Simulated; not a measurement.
## Molecular dynamics of Na7Mg8F24

Input file:

```yaml
crystal:
  lattice:
    - [7.980695, 0.0, 0.0]
    - [0.0, 7.980695, 0.0]
    - [0.0, 0.0, 7.980695]
  atoms:
    - { symbol: Na, position: [0.0, 0.0, 0.0] }
    - { symbol: Mg, position: [0.25, 0.25, 0.25] }
    - { symbol: F, position: [0.25, 0.25, 0.0] }
    - { symbol: F, position: [0.25, 0.0, 0.25] }
    - { symbol: F, position: [0.0, 0.25, 0.25] }
    - { symbol: Na, position: [0.0, 0.0, 0.5] }
    - { symbol: Mg, position: [0.25, 0.25, 0.75] }
    - { symbol: F, position: [0.25, 0.25, 0.5] }
    - { symbol: F, position: [0.25, 0.0, 0.75] }
    - { symbol: F, position: [0.0, 0.25, 0.75] }
    - { symbol: Mg, position: [0.25, 0.75, 0.25] }
    - { symbol: F, position: [0.25, 0.75, 0.0] }
    - { symbol: F, position: [0.25, 0.5, 0.25] }
    - { symbol: F, position: [0.0, 0.75, 0.25] }
    - { symbol: Na, position: [0.0, 0.5, 0.5] }
    - { symbol: Mg, position: [0.25, 0.75, 0.75] }
    - { symbol: F, position: [0.25, 0.75, 0.5] }
    - { symbol: F, position: [0.25, 0.5, 0.75] }
    - { symbol: F, position: [0.0, 0.75, 0.75] }
    - { symbol: Na, position: [0.5, 0.0, 0.0] }
    - { symbol: Mg, position: [0.75, 0.25, 0.25] }
    - { symbol: F, position: [0.75, 0.25, 0.0] }
    - { symbol: F, position: [0.75, 0.0, 0.25] }
    - { symbol: F, position: [0.5, 0.25, 0.25] }
    - { symbol: Na, position: [0.5, 0.0, 0.5] }
    - { symbol: Mg, position: [0.75, 0.25, 0.75] }
    - { symbol: F, position: [0.75, 0.25, 0.5] }
    - { symbol: F, position: [0.75, 0.0, 0.75] }
    - { symbol: F, position: [0.5, 0.25, 0.75] }
    - { symbol: Na, position: [0.5, 0.5, 0.0] }
    - { symbol: Mg, position: [0.75, 0.75, 0.25] }
    - { symbol: F, position: [0.75, 0.75, 0.0] }
    - { symbol: F, position: [0.75, 0.5, 0.25] }
    - { symbol: F, position: [0.5, 0.75, 0.25] }
    - { symbol: Na, position: [0.5, 0.5, 0.5] }
    - { symbol: Mg, position: [0.75, 0.75, 0.75] }
    - { symbol: F, position: [0.75, 0.75, 0.5] }
    - { symbol: F, position: [0.75, 0.5, 0.75] }
    - { symbol: F, position: [0.5, 0.75, 0.75] }
basis:
  ecutwfc: 420.0
kpoints:
  mp_grid: { grid: [2, 2, 2] }
hamiltonian:
  xc: pbe
  dispersion: d3bj
scf:
  occupations: { method: fermi_dirac, width: 0.05 }
  lower_state_search: "off"
md:
  timestep: 2
  n_steps: 110
  ensemble: npt_langevin
  temperature: 500.0
  initial_velocities: maxwell_boltzmann
  seed: 80123
  friction: 0.01
  pressure: 1.0
  fix_cell: []
```

Command:

```bash
$ dft run input.yaml --threads 4 --pin off --max-ram 10240MiB --backend cpu --events-out ev --progress --plain --runs-dir out
```

It starts from an unrelaxed structure (largest force component 0.35 eV/Å).

Output, in part (step lines):

```
md step     0: t =     0.00 fs  T =   487.2 K  F+E_penalty+E_count = -45255.90097814 eV  E_kin = 2.455940 eV  conserved = -45250.54094058 eV  P_inst = -2.7052 GPa  V = 508.3024 Å³  selection 1  (8 SCF iters)
[... lines left out ...]
```

The steps, from the saved trajectory:

| time (fs) | T (K) | potential energy less start (eV) | conserved less start (meV/atom) | P (GPa) | volume (Å³) |
| --- | --- | --- | --- | --- | --- |
| 0.0 | 487 | 0.000 | 0.00 | -2.7 | 508.3 |
| 6.0 | 475 | 0.159 | 0.03 | -2.4 | 507.7 |
| 12.0 | 380 | 0.533 | 0.08 | -1.9 | 505.9 |
| 18.0 | 339 | 0.777 | 0.11 | -1.2 | 503.2 |
| 24.0 | 301 | 0.784 | 0.09 | -0.8 | 500.2 |
| 30.0 | 334 | 0.636 | 0.05 | -0.4 | 496.6 |
| 36.0 | 333 | 0.585 | 0.05 | 0.1 | 493.0 |
| 42.0 | 361 | 0.632 | 0.06 | 0.8 | 489.0 |
| 48.0 | 379 | 0.780 | 0.03 | 1.5 | 485.3 |
| 54.0 | 354 | 1.116 | 0.06 | 2.2 | 482.3 |
| 60.0 | 361 | 1.304 | 0.10 | 2.9 | 479.3 |
| 66.0 | 411 | 1.211 | 0.02 | 3.3 | 476.9 |
| 72.0 | 452 | 1.121 | -0.02 | 3.4 | 475.6 |
| 78.0 | 435 | 1.278 | 0.01 | 3.6 | 474.6 |
| 84.0 | 422 | 1.628 | 0.06 | 3.8 | 474.1 |
| 90.0 | 396 | 1.916 | 0.08 | 3.9 | 474.1 |
| 96.0 | 411 | 1.931 | 0.10 | 3.7 | 474.9 |
| 102.0 | 479 | 1.559 | 0.03 | 3.2 | 476.2 |
| 108.0 | 601 | 1.078 | -0.04 | 2.6 | 477.8 |
| 114.0 | 632 | 0.899 | -0.04 | 2.3 | 479.7 |
| 120.0 | 608 | 0.985 | 0.03 | 2.0 | 481.4 |
| 126.0 | 581 | 0.987 | 0.07 | 1.5 | 483.1 |
| 132.0 | 618 | 0.815 | 0.01 | 0.8 | 484.9 |
| 138.0 | 610 | 0.764 | -0.01 | 0.3 | 486.5 |
| 144.0 | 545 | 0.905 | 0.01 | 0.0 | 487.5 |
| 150.0 | 588 | 1.124 | 0.04 | 0.1 | 488.5 |
| 156.0 | 606 | 1.195 | 0.06 | 0.1 | 488.5 |
| 162.0 | 630 | 1.006 | 0.03 | -0.1 | 488.1 |
| 168.0 | 724 | 0.683 | -0.05 | -0.5 | 487.3 |
| 174.0 | 704 | 0.548 | -0.06 | -0.7 | 486.1 |
| 180.0 | 661 | 0.686 | 0.00 | -0.7 | 485.0 |
| 186.0 | 622 | 0.919 | 0.00 | -0.5 | 483.6 |
| 192.0 | 534 | 1.183 | 0.03 | -0.1 | 481.7 |
| 198.0 | 532 | 1.423 | 0.04 | 0.3 | 479.9 |
| 204.0 | 521 | 1.522 | 0.02 | 0.6 | 478.0 |
| 210.0 | 556 | 1.489 | -0.04 | 0.9 | 476.3 |
| 216.0 | 518 | 1.517 | -0.06 | 1.3 | 474.2 |

The run went to its last step. The conserved energy stayed within 0.11 meV per atom of its start (net change 0.0014 meV per atom), so the integration is sound. The mean temperature of the second half is 20 % above the set value. A run of 0.22 ps of so small a system gives no equilibrium averages. Limits of this set-up: coarse k mesh, odd electron count without spin. The cell's volume went from 508 to 472 Å³.

Mean squared displacements from the first frame to the last, about the centre of mass, the cell's change included: Na 0.15 Å², Mg 0.04 Å², F 0.33 Å².

Last frame:

```xyz
39
Lattice="7.7233 -0.1609 0.0582 -0.1609 7.8662 0.0543 0.0582 0.0543 7.7815" Properties=species:S:1:pos:R:3
Na 0.081 -0.561 0.111
Mg 1.926 1.641 1.777
F 2.209 1.681 -0.160
F 1.660 -0.424 1.575
F 0.184 2.265 1.305
Na 0.028 -0.402 4.237
Mg 1.979 1.849 5.740
F 1.429 1.237 3.916
F 1.955 -0.275 6.118
F 0.041 1.933 6.278
Mg 1.846 5.539 2.002
F 2.259 5.687 -0.155
F 2.447 3.715 1.952
F -0.081 5.281 1.528
Na -0.323 3.815 3.792
Mg 1.817 5.803 5.810
F 1.225 5.629 3.954
F 2.273 3.655 5.427
F -0.166 5.854 6.168
Na 3.981 -0.192 -0.127
Mg 5.912 1.612 1.664
F 5.269 1.983 -0.015
F 5.922 -0.364 1.300
F 3.821 1.279 2.232
Na 4.306 -0.504 3.679
Mg 5.887 1.716 5.910
F 6.430 1.172 3.450
F 5.815 -0.307 6.112
F 3.931 1.803 5.474
Na 3.712 3.639 0.254
Mg 5.740 5.524 1.882
F 5.053 5.341 0.053
F 5.431 3.485 2.161
F 3.741 5.809 2.526
Na 3.804 4.056 4.030
Mg 5.607 5.517 6.021
F 6.118 5.903 3.738
F 5.725 3.739 5.149
F 3.773 5.758 5.305
```

The run took 20 min on 4 threads of AMD EPYC 7B13 (Zen 3), with other jobs on the host, peak memory 2.8 GiB.
